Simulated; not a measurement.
# BP (P6_3mc): calculation of the dielectric tensor and Born charges from a Python script

How polarisable is BP (P6_3mc), and how large are its Born charges? Wanted for BP (P6_3mc): a calculation of the dielectric tensor and Born charges.

Computed with an electronic-structure code through its Python package. Level of theory: DFT LDA, plane waves, PAW.

### Step 1. The structure

The structure is hexagonal, space group P6_3mc (No. 186). Conventional cell: a = 3.188 Å, b = 3.188 Å, c = 5.290 Å, α = 90.00°, β = 90.00°, γ = 120.00°. B (site symmetry 3m) is surrounded by 4 P at 1.96 to 1.98 Å. P (site symmetry 3m) is surrounded by 4 B at 1.96 to 1.98 Å.

The script holds or builds the structure itself.

### Step 2. The code

eps.py reads:

```python
'''Response of BP to an electric field.'''

import warnings

import dft as az
import numpy as np


def main() -> None:
    warnings.simplefilter('ignore', az.DeckWarning)

    vectors = np.array([
        [3.18832, 0.0, 0.0],
        [-1.59416, 2.76116, 0.0],
        [0.0, 0.0, 5.29007],
    ])
    xtal = (
        az.Lattice.of(vectors)
        .atom('B', (2 / 3, 1 / 3, 0.50041))
        .atom('B', (1 / 3, 2 / 3, 0.00041))
        .atom('P', (2 / 3, 1 / 3, 0.87459))
        .atom('P', (1 / 3, 2 / 3, 0.37459))
    )

    # an insulator: whole occupations
    setup = xtal.calculation()
    setup = setup.functional('lda')
    setup = setup.pseudopotentials('paw')
    setup = setup.kpoints(6, 6, 4)
    setup = setup.occupations('fixed')
    setup = setup.dielectric()
    outcome = setup.run(threads=1)
    response = outcome.dielectric
    eps = np.asarray(response.eps_inf)

    print(f'mean eps_inf {np.trace(eps) / 3:.3f}, fraction of exact exchange 1/eps = {3 / np.trace(eps):.3f}')
    print(np.array2string(eps, precision=3, suppress_small=True))
    for site, z in zip(outcome.lattice.sites, response.zstar_e):
        print(f'{site.symbol:2s} Z* trace/3 = {np.trace(z) / 3:+.3f} e')
    print(f'charge neutrality missed by {response.zstar_sum_residual_pre_e:.4f} e before the sum rule')


if __name__ == '__main__':
    main()
```

### Step 3. Launch

On the command line:

```sh
$ python eps.py
```

Output:

```text
mean eps_inf 9.143, fraction of exact exchange 1/eps = 0.109
[[ 8.973  0.    -0.   ]
 [ 0.     8.973  0.   ]
 [-0.     0.     9.483]]
B  Z* trace/3 = -0.575 e
B  Z* trace/3 = -0.575 e
P  Z* trace/3 = +0.575 e
P  Z* trace/3 = +0.575 e
charge neutrality missed by 0.0106 e before the sum rule
```

Wall time 40 s (1 thread of Arm Neoverse V1, shared host); peak memory 0.57 GiB.

### Step 4. What the engine kept of the run

From the engine's report, whether the script printed it or not:

```csv
item,value
SCF cycles in all,11
k-points solved,47
plane waves,917
bands,12
valence electrons,16
free energy (eV),-1753.19668
Fermi level (eV),9.407
"lowest empty less highest filled level on the mesh, by band count (eV)",0.908
```

### Step 5. Dielectric response

Electronic dielectric tensor:

```
8.973 0.000 0.000
0.000 8.973 0.000
0.000 0.000 9.483
```

```csv
atom,Z*xx,Z*yy,Z*zz
B1,-0.575,-0.575,-0.574
B2,-0.575,-0.575,-0.574
P3,0.575,0.575,0.574
P4,0.575,0.575,0.574
```

### Step 6. Results

| quantity | value |
| --- | --- |
| free energy | -1753.1967 eV (-438.2992 eV/atom) |
| gap on the mesh | 0.91 eV |
| electronic dielectric constant | 8.97 to 9.48 |
| largest mean Born charge | -0.57 e on B |

**Reading.** The mean electronic dielectric constant of 9.14 means a refractive index near 3.02 below the gap, with birefringence. The ions' share of the static constant isn't in it. On the mesh the gap is 0.91 eV; the true edges may lie between its points. Gaps at this rung are as a rule too small against experiment. Caveats:
- The Fermi level of a run with fixed occupations marks the highest occupied state on its mesh, not mid-gap.
- Averages over directions belong to no single polarisation, least of all in layered crystals.
- Pressure is positive in compression.
- The structure comes from a database of computed cells and needn't be a stable or known phase.
- This is the electronic (clamped-ion) response; a semilocal gap that is too small tends to raise it. The typed mesh is that of the SCF; the response is solved on denser meshes that the run picks.
